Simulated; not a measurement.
# Be: further runs on a relaxed guess, part 2 of 2

Aim: for this structure of Be, compute bands, density of states and charges, tighten the relaxation and compute its phonons.

DFT PBE, scalar-relativistic, plane waves, PAW. Earlier steps stand in the parts before.

### Step 4. Tight relaxation for the response runs, on the response runs' mesh and smearing

input.yaml

```yaml
crystal:
  lattice:
    - [0.0, 1.5784114729, 1.5784114729]
    - [1.5784114729, 0.0, 1.5784114729]
    - [1.5784114729, 1.5784114729, 0.0]
  atoms:
    - { symbol: Be, position: [0.0, 0.0, 0.0] }
basis:
  ecutwfc: 420
kpoints:
  mp_grid: { grid: [32, 32, 32] }
hamiltonian:
  xc: pbe
scf:
  occupations: { method: fermi_dirac, width: 0.15 }
output:
  forces: true
  stress: true
  eigenvalues: true
  write_density: true
  write_potential: true
  elf: true
  volumetric_format: npy
relax:
  adjacent_minimum: "off"
  f_tol: 0.001
  max_steps: 60
  cell: { stress_tol: 0.01 }
```

Launch:

```console
$ dft run input.yaml --threads 1 --pin off --max-ram 2560MiB --backend cpu --events-out ev --progress --plain --runs-dir out
```

The log of the run:

```text
Warning: RAYON_NUM_THREADS=1 ignored (pool sized by the plan → 1); use --threads N
Engine: dft, aarch64-unknown-linux-gnu
Pseudopotentials: kind: paw
Pseudopotential: Be, paw, valence charge 2, recommended cutoff 420 eV (normal), Be.paw
Functional definition: PBE
  parameter kappa = 0.804
  parameter beta = 0.06672455060314922
  exchange = pbe_x(kappa = kappa, mu = beta*pi^2/3)
  correlation = pbe_c(beta = beta)
Crystal: 1 atoms, lattice volume = 7.865 Å³
Basis set: ecut = 420 eV, 169 PW (Γ), exchange–correlation on 30×30×30 points (8 copies of the dense FFT grid, shifted against one another)
Bands: 5, of which v1, the nominal top of the filled ones, is band 1 counted from 1 (0 counted from 0)
Symmetry: 48 space group operations
Space group: Fm-3m (ITA 225), of the structure as read, at distance tolerance 2.0e-5 Å
k-points: 897 of 32768
Non-local potential: Be, projectors of the file, l = 0: 2, l = 1: 2, l = 2: 1
PAW form: soft (Blöchl's): semilocal exchange-correlation on the pseudo side does not see the compensation charge
PAW one-centre angular grid: Be, 110 points (default); XC on 64 Gauss nodes
Initial density: superposition of atomic densities (neutral atoms: chi_scale 0, normalization atom), corrected by the library's trained network
Initial wavefunctions: pseudopotential atomic-orbital guess
Functional: x = pbe(κ = 0.804, μ = 0.2195149727645171), c = pbe(β = 0.06672455060314922)
SCF iter   1: F=—  HF=-92.686925 eV  |F-HF|=—  |Δ(HF+E_count)|=         —  Δρ=1.17e-3  dr2=4.37e-5  ethr=1.77e-3  ⟨swp⟩=4.8  Hψ=41386  notcnv=0
preconditioner: auto → none  [metal: Δε(μ)=0.042 eV  Ē_g=18.634 eV  σ=0.150 eV  W_gap=0.07  n_scr=0 (ndim 8)  ℏωp=18.7 eV  f_vac=0.000  D(μ)=0.10/eV (n_scr^D=0)]
SCF iter   2: F=—  HF=-92.686952 eV  |F-HF|=—  |Δ(HF+E_count)|=   2.70e-5  Δρ=6.04e-4  dr2=1.17e-5  ethr=2.19e-6  ⟨swp⟩=1.5  Hψ=12137  notcnv=0
iter 3 did not close the SCF: its close was put off for the readings that it lacked (scf_convergence_deferred on its scf_iter line)
SCF iter   3: F=-92.686938 eV  HF=-92.686938 eV  |F-HF|=3.04e-9  |Δ(HF+E_count)|=   1.39e-5  Δρ=6.28e-6  dr2=1.83e-9  ethr=5.84e-7  ⟨swp⟩=1.0  Hψ=4549  notcnv=0
iter 4 did not close the SCF: its close was put off for the readings that it lacked (scf_convergence_deferred on its scf_iter line)
SCF iter   4: F=-92.686938 eV  HF=-92.686938 eV  |F-HF|=2.09e-11  |Δ(HF+E_count)|=   1.73e-8  Δρ=1.09e-6  dr2=2.89e-11  ethr=9.15e-11  ⟨swp⟩=2.0  Hψ=5591  notcnv=0
iter 5 did not close the SCF: its close was put off for the readings that it lacked (scf_convergence_deferred on its scf_iter line)
SCF iter   5: F=-92.686938 eV  HF=-92.686938 eV  |F-HF|=4.55e-13  |Δ(HF+E_count)|=  2.26e-11  Δρ=1.26e-7  dr2=2.32e-13  ethr=1.44e-12  ⟨swp⟩=2.0  Hψ=5452  notcnv=0
SCF iter   6: F=-92.686938 eV  HF=-92.686938 eV  |F-HF|=4.26e-14  |Δ(HF+E_count)|=  4.41e-13  Δρ=1.86e-8  dr2=7.30e-15  ethr=1.00e-12  ⟨swp⟩=2.2  Hψ=11942  notcnv=0
SCF 1 converged in 6 iterations: F = -92.686938 eV  dr2 = 7.30e-15
relax step   1: F+E_penalty+E_count = -92.68693757 eV  Δ(F+E_penalty+E_count) = +0.000e0 eV  max|allowed force component| = 0.000e0 eV/Å  Δτ_max = 0.0000 Å  P = +0.371 GPa  Ω = 7.865 Å³  (6 SCF iters, accepted)
Crystal: 1 atoms, lattice volume = 7.878 Å³
Initial density: handed on by an earlier stage of this run
Initial wavefunctions: those handed on with the density
iter 1 solved again at ethr=1.22e-9 eV; its pass at ethr=3.10e-3 eV (dr2=2.45e-8 eV) is discarded
SCF iter   1: F=—  HF=-92.686934 eV  |F-HF|=—  |Δ(HF+E_count)|=         —  Δρ=3.31e-5  dr2=2.46e-8  ethr=1.22e-9  ⟨swp⟩=2.6  Hψ=44783  notcnv=0
preconditioner: auto → none  [metal: Δε(μ)=0.042 eV  Ē_g=18.613 eV  σ=0.150 eV  W_gap=0.07  n_scr=0 (ndim 8)  ℏωp=18.7 eV  f_vac=0.000  D(μ)=0.10/eV (n_scr^D=0)]
SCF iter   2: F=-92.686955 eV  HF=-92.686955 eV  |F-HF|=2.91e-8  |Δ(HF+E_count)|=   2.09e-5  Δρ=1.66e-5  dr2=5.95e-9  ethr=1.22e-9  ⟨swp⟩=5.3  Hψ=12517  notcnv=0
SCF 2 converged in 2 iterations: F = -92.686955 eV  dr2 = 5.95e-9
relax step   2: F+E_penalty+E_count = -92.68695523 eV  Δ(F+E_penalty+E_count) = -1.766e-5 eV  max|allowed force component| = 0.000e0 eV/Å  Δτ_max = 0.0000 Å  P = +0.179 GPa  Ω = 7.878 Å³  energy of the carried Pulay correction = -4.038e-6 eV  (2 SCF iters, dr2 threshold 1.00e-7 eV, accepted)
Crystal: 1 atoms, lattice volume = 7.889 Å³
iter 1 solved again at ethr=2.49e-9 eV; its pass at ethr=3.10e-3 eV (dr2=4.98e-8 eV) is discarded
SCF iter   1: F=—  HF=-92.686937 eV  |F-HF|=—  |Δ(HF+E_count)|=         —  Δρ=4.75e-5  dr2=5.00e-8  ethr=2.49e-9  ⟨swp⟩=2.1  Hψ=44303  notcnv=0
preconditioner: auto → none  [metal: Δε(μ)=0.042 eV  Ē_g=18.593 eV  σ=0.150 eV  W_gap=0.07  n_scr=0 (ndim 8)  ℏωp=18.7 eV  f_vac=0.000  D(μ)=0.10/eV (n_scr^D=0)]
SCF iter   2: F=-92.686958 eV  HF=-92.686958 eV  |F-HF|=5.88e-8  |Δ(HF+E_count)|=   2.06e-5  Δρ=2.38e-5  dr2=1.21e-8  ethr=2.49e-9  ⟨swp⟩=4.2  Hψ=14435  notcnv=0
SCF 3 converged in 2 iterations: F = -92.686958 eV  dr2 = 1.21e-8
relax step   3: F+E_penalty+E_count = -92.68695795 eV  Δ(F+E_penalty+E_count) = -2.713e-6 eV  max|allowed force component| = 0.000e0 eV/Å  Δτ_max = 0.0000 Å  P = -0.000 GPa  Ω = 7.889 Å³  energy of the carried Pulay correction = -7.808e-6 eV  (2 SCF iters, dr2 threshold 8.03e-8 eV, accepted)
Initial wavefunctions: pseudopotential atomic-orbital guess (no wavefunctions were taken with the density)
iter 1 solved again at ethr=3.65e-10 eV; its pass at ethr=3.10e-3 eV (dr2=7.31e-9 eV) is discarded
SCF iter   1: F=—  HF=-92.686945 eV  |F-HF|=—  |Δ(HF+E_count)|=         —  Δρ=2.49e-5  dr2=1.27e-8  ethr=3.65e-10  ⟨swp⟩=3.1  Hψ=56249  notcnv=0
SCF iter   2: F=—  HF=-92.686966 eV  |F-HF|=—  |Δ(HF+E_count)|=   2.07e-5  Δρ=1.26e-5  dr2=3.17e-9  ethr=3.65e-10  ⟨swp⟩=2.0  Hψ=5394  notcnv=0
SCF iter   3: F=—  HF=-92.686966 eV  |F-HF|=—  |Δ(HF+E_count)|=   1.27e-8  Δρ=4.79e-7  dr2=9.44e-12  ethr=1.59e-10  ⟨swp⟩=2.0  Hψ=5400  notcnv=0
SCF iter   4: F=-92.686966 eV  HF=-92.686966 eV  |F-HF|=7.11e-14  |Δ(HF+E_count)|=  1.71e-12  Δρ=1.00e-7  dr2=3.30e-13  ethr=1.00e-12  ⟨swp⟩=4.0  Hψ=9223  notcnv=0
SCF 4 converged in 4 iterations: F = -92.686966 eV  dr2 = 3.30e-13
relax step   4: F+E_penalty+E_count = -92.68696605 eV  Δ(F+E_penalty+E_count) = -8.100e-6 eV  max|allowed force component| = 0.000e0 eV/Å  Δτ_max = 0.0000 Å  P = -0.001 GPa  Ω = 7.889 Å³  stress off target by 8.17e-4 GPa  SCF on the basis re-selected at this cell (its energy is not comparable with the rows above)  (4 SCF iters)
basis re-selected at this cell: Δ(F+E_penalty+E_count) = -8.100e-6 eV, ΔP = -0.001 GPa vs the last step (what re-selecting the basis moved, of the pressure what is left beyond the Pulay correction that the steps carried, after the strain that the cell walked since its last selection, with what the two solves' SCF thresholds leave and, on support functions, any second-order correction that the steps lacked; it is no measure of the basis error at this ecutwfc). This SCF's stress stands 8.17e-4 GPa from its target on what of the cell is left free (relax.cell.stress_tol is 1.00e-2 GPa) and its largest allowed force component is 0.00e0 eV/Å (relax.f_tol is 1.00e-3 eV/Å): within both
SCF converged after 4 iterations
Free energy (F): -92.686966 eV
Harris-Foulkes:  -92.686966 eV  (|F-HF|=7.11e-14)
Internal energy: -92.678542 eV  (E = F + TS)
E sigma→0 (E₀):  -92.682754 eV
Entropy (-TS):   -0.008424 eV (-8.424 meV/atom)
Fermi energy:    8.548395 eV
--- Per-component energies (eV) ---
  E_band       = 6.247470
  E_kinetic    = 21.211805
  E_local      = 2.884001  (includes V_loc(G=0)·N_el)
  E_nonlocal   = 4.346112
  E_hartree    = 0.022320
  E_xc         = -19.798181
  E_vxc        = -20.825988  (∫ρ·V_xc dr)
  E_paw        = -59.560844  (= ΣΔE_a)
  E_vpaw       = -1.413099  (= ΣTr[D̂ρ^β])
  E_aug_tail   = -0.000001  (compensation charges beyond the density's cutoff)
  E_ewald      = -41.783754
  E_smearing   = -0.008424  (= −TS)
  E_closure    = 0.000000  (closes the sum)
  Σ components = -92.686966   (vs F -92.686966, Δ=0.00e0)
--- Forces (eV/Å), atoms counted from 1 ---
  atom   1  Be    -0.00000000    -0.00000000    -0.00000000
  max |Σ_I F_I| component: 7.70e-34 eV/Å
--- Stress (GPa, compression-positive) ---
       -0.000817       0.000000       0.000000
        0.000000      -0.000817       0.000000
        0.000000       0.000000      -0.000817
  P = ⅓ Tr σ = -0.0008 GPa (-0.008 kbar)
--- Band table (eV; the first three rows and the last of 897) ---
  k-point 0: bands = ["-3.2179", "28.0501", "28.0501", "28.0501", "37.6919"]
  k-point 1: bands = ["-3.1856", "27.7850", "27.9929", "27.9929", "37.1254"]
  k-point 2: bands = ["-3.0886", "27.0182", "27.8310", "27.8310", "36.3995"]
  k-point 896: bands = ["9.6019", "9.6019", "11.7732", "18.8367", "34.0577"]
--- Relaxed structure (3 steps of the walk, 3 accepted, 1 SCFs on fresh bases) ---
  F+E_penalty+E_count = -92.68696605 eV   max|allowed force component| = 0.000e0 eV/Å   (the final SCF, on the basis selected at the relaxed cell)
  cell:  # Å, volume = 7.8894 Å³
    - [1.2483661480594197e-33, 1.5800492172192802, 1.5800492172192802]
    - [1.5800492172192802, -1.2738430082238982e-34, 1.5800492172192802]
    - [1.5800492172192802, 1.5800492172192802, 5.60490923618515e-34]
  atoms:
    - { symbol: Be, position: [0.0, 0.0, 0.0] }
```

Run time: 18 s. Hardware: 1 thread of Arm Neoverse V1, shared host; peak memory 0.35 GiB.

Relaxation path:

```
step  energy from step 1 (eV/cell)  largest force component (eV/Å)  pressure (GPa)  volume (Å³)
   1                        0.0000                          0.0000            0.37         7.86
   2                        0.0000                          0.0000            0.18         7.88
   3                        0.0000                          0.0000            0.00         7.89
   4                        0.0000                          0.0000            0.00         7.89
```

Step 1 is the start. Step 4 repeats the geometry before it on a plane-wave basis chosen anew for that cell, so its energy need not be comparable with the rows above.

Lengths and angles in the start's conventional setting:

|  | before | after | change |
| --- | --- | --- | --- |
| a (Å) | 3.157 | 3.160 | +0.1 % |
| b (Å) | 3.157 | 3.160 | +0.1 % |
| c (Å) | 3.157 | 3.160 | +0.1 % |
| volume (Å³/atom) | 7.86 | 7.89 | +0.3 % |
| shortest distance (Å) | 2.232 | 2.235 | +0.1 % |
| space group (0.01 Å) | Fm-3m | Fm-3m | same |

The run keeps the 48 symmetry operations of the start, so it could not have lowered the symmetry.

The maps below are laid out on this run's own conventional cell (a, b, c = 3.160, 3.160, 3.160 Å).

Density in a lattice plane of the grid's cell (edges 3.16 and 3.16 Å, at 0.000 of the third edge), which holds Be.

Ten even steps from '0' (0.05 e/Å³) to '9' (0.27 e/Å³):
```
124789998887778889998742
456899998888888889999865
778999999888888899999987
999999999999999999999999
999999999999999999999999
999999999999999999999999
888899999987778999999888
888889999865456899998888
778889998742124789998887
777889998631013689998877
778889998742124789998887
888889999865456899998888
888899999987778999999888
999999999999999999999999
999999999999999999999999
999999999999999999999999
778999999888888899999987
456899998888888889999865
124789998887778889998742
013689998877777889998631
```
Columns run along the first of these edges and rows up along the second, over one cell in 24 and 20 even steps from the bottom left corner. Atoms in the plane (fractional): Be at (0.00, 0.00), Be at (0.50, 0.50).

ELF in the same plane.

Values, 12 rows by 12 columns:
```
0.01 0.04 0.22 0.48 0.54 0.53 0.51 0.53 0.54 0.48 0.22 0.04
0.13 0.22 0.42 0.57 0.58 0.54 0.51 0.54 0.58 0.57 0.42 0.22
0.42 0.48 0.57 0.62 0.57 0.48 0.42 0.48 0.57 0.62 0.57 0.48
0.51 0.54 0.58 0.57 0.42 0.22 0.13 0.22 0.42 0.57 0.58 0.54
0.51 0.53 0.54 0.48 0.22 0.04 0.01 0.04 0.22 0.48 0.54 0.53
0.50 0.51 0.51 0.42 0.13 0.01 0.00 0.01 0.13 0.42 0.51 0.51
0.51 0.53 0.54 0.48 0.22 0.04 0.01 0.04 0.22 0.48 0.54 0.53
0.51 0.54 0.58 0.57 0.42 0.22 0.13 0.22 0.42 0.57 0.58 0.54
0.42 0.48 0.57 0.62 0.57 0.48 0.42 0.48 0.57 0.62 0.57 0.48
0.13 0.22 0.42 0.57 0.58 0.54 0.51 0.54 0.58 0.57 0.42 0.22
0.01 0.04 0.22 0.48 0.54 0.53 0.51 0.53 0.54 0.48 0.22 0.04
0.00 0.01 0.13 0.42 0.51 0.51 0.50 0.51 0.51 0.42 0.13 0.01
```
Columns run along the first of these edges and rows up along the second, over one cell in 12 and 12 even steps from the bottom left corner. Atoms in the plane (fractional): Be at (0.00, 0.00), Be at (0.50, 0.50).

Both are smooth fields of the valence electrons: close to the nuclei they are not physical.

The highest ELF values outside the cores: 0.69 between the atoms, 1.4 Å from Be.

### Step 5. Phonon dispersion

input.yaml

```yaml
crystal:
  lattice:
    - [0.0, 1.5800492172, 1.5800492172]
    - [1.5800492172, 0.0, 1.5800492172]
    - [1.5800492172, 1.5800492172, 0.0]
  atoms:
    - { symbol: Be, position: [0.0, 0.0, 0.0] }
basis:
  ecutwfc: 420
kpoints:
  mp_grid: { grid: [32, 32, 32] }
hamiltonian:
  xc: pbe
scf:
  occupations: { method: fermi_dirac, width: 0.15 }
output:
  eigenvalues: true
phonons:
  method: dfpt
  eigenvectors: true
  qmesh: [4, 4, 4]
  temperatures: { t_max: 1000, t_step: 100 }
  qpath:
    path:
      - [[0.0, 0.0, 0.0], [0.5, 0.0, 0.5], [0.625, 0.25, 0.625]]
      - [[0.375, 0.375, 0.75], [0.0, 0.0, 0.0], [0.5, 0.5, 0.5], [0.5, 0.25, 0.75], [0.5, 0.0, 0.5]]
    npoints: 8
```

Launch:

```console
$ dft run input.yaml --threads 1 --pin off --max-ram 2560MiB --backend cpu --events-out ev --progress --plain --runs-dir out
```

The log of the run, shortened:

```text
Warning: RAYON_NUM_THREADS=1 ignored (pool sized by the plan → 1); use --threads N
[...]
[... 3 set-up lines as earlier in the session ...]
[...]
Crystal: 1 atoms, lattice volume = 7.889 Å³
Basis set: ecut = 420 eV, 169 PW (Γ), exchange–correlation on 30×30×30 points (8 copies of the dense FFT grid, shifted against one another)
Bands: 5, of which v1, the nominal top of the filled ones, is band 1 counted from 1 (0 counted from 0)
[... 1 set-up line as earlier in the session ...]
k-points: 897 of 32768
[...]
SCF iter   1: F=—  HF=-92.686974 eV  |F-HF|=—  |Δ(HF+E_count)|=         —  Δρ=1.17e-3  dr2=4.47e-5  ethr=1.77e-3  ⟨swp⟩=4.8  Hψ=41405  notcnv=0
[...]
SCF iter   6: F=-92.686966 eV  HF=-92.686966 eV  |F-HF|=2.84e-14  |Δ(HF+E_count)|=  4.12e-13  Δρ=1.67e-8  dr2=5.98e-15  ethr=1.00e-12  ⟨swp⟩=2.1  Hψ=11895  notcnv=0
[...]
  q = [0.0000, -0.5000, -0.5000] (star 3, 2 solved perturbations in 6898 linear systems a pass and spin channel, the states on 4505 of 32768 k-point pairs; hermiticity 1.22e-10, symmetrization 7.73e-11): 574.52 574.52 595.30
  q = [0.2500, -0.5000, -0.2500] (star 6, 2 solved perturbations in 13097 linear systems a pass and spin channel, the states on 8720 of 32768 k-point pairs; hermiticity 5.75e-11, symmetrization 2.87e-11): 536.40 588.11 588.11
  sum rule: each row above includes the acoustic sum rule's correction from the zone centre's row sums; it moved no ω² by more than (0.67 cm⁻¹)²
  mesh force constants: q→R imaginary residual 0.00e0; ASR residual 1.494e-5 → 0.000e0 eV/Å²; symmetrization residual 1.110e-15 eV/Å²
  interpolated dispersion: 50 rows × 3 modes
  density of states and harmonic sums: on the 36×36×36 q-mesh, interpolated from the force constants of a 4×4×4 supercell (no non-analytic term)
  largest difference from the sums on the solved wave vectors: F 6.80e-3 eV, S 1.08e-5 and C_V 4.03e-6 eV/K
[...]
```

Wall time 11 min (1 thread of Arm Neoverse V1, shared host); peak memory 2.4 GiB.

Frequencies at the path's corners, from the force constants of the 4×4×4 mesh (cm⁻¹):

```
point  frequencies
    X  574 574 595
    U  521 565 603
    K  521 565 603
    L  441 441 625
    W  536 588 588
```

Phonon density of states in bins of 20 cm⁻¹:

bin centre (cm⁻¹), share of modes (%) and a bar:
```
       10        0.0 
       30        0.0 
       50        0.0 
       70        0.0 
       90        0.1 
      110        0.1 
      130        0.1 
      150        0.2 
      170        0.2 #
      190        0.3 #
      210        0.5 #
      230        0.7 ##
      250        1.0 ###
      270        1.3 ####
      290        1.7 #####
      310        2.0 ######
      330        2.4 #######
      350        2.7 ########
      370        3.2 #########
      390        3.7 ###########
      410        4.5 #############
      430        6.0 #################
      450        7.5 ######################
      470        6.7 ###################
      490        6.2 ##################
      510        6.0 #################
      530        5.9 #################
      550        5.6 ################
      570        5.6 ################
      590        5.6 ################
      610        9.9 #############################
      630       10.4 ##############################
```

Harmonic thermodynamics from phthermo.tsv, per atom:

```csv
T (K),F_vib (meV),S (k_B),C_V (k_B)
0,90.7,0.00,0.00
100,90.6,0.06,0.23
200,88.4,0.52,1.22
300,81.2,1.16,1.93
400,68.5,1.77,2.32
500,50.8,2.32,2.54
600,28.7,2.79,2.67
700,2.8,3.21,2.75
800,-26.5,3.58,2.81
900,-58.9,3.92,2.85
1000,-93.9,4.22,2.87
```

### Step 6. Summary of results

What follows sums up all 2 parts.

| quantity | value |
| --- | --- |
| gap | none (metal) |
| states at the Fermi level | 0.07 per eV per cell |
| Bader charges | Be +0.00 e |
| highest frequency on the q mesh | 625 cm⁻¹ |
| zero-point energy | 90.7 meV/atom |
| S and C_V at 300 K | 1.16 and 1.93 k_B/atom |

**Reading.** Bands cross the Fermi level: a metal at this level of theory. On the 4×4×4 q mesh all modes are real. The q mesh is coarse, so values between its points are rough. At 300 K the heat capacity has reached 64 % of the Dulong–Petit value: stiff, high modes are still partly frozen out. In a metal such response values depend on mesh and smearing, which were not converged here.
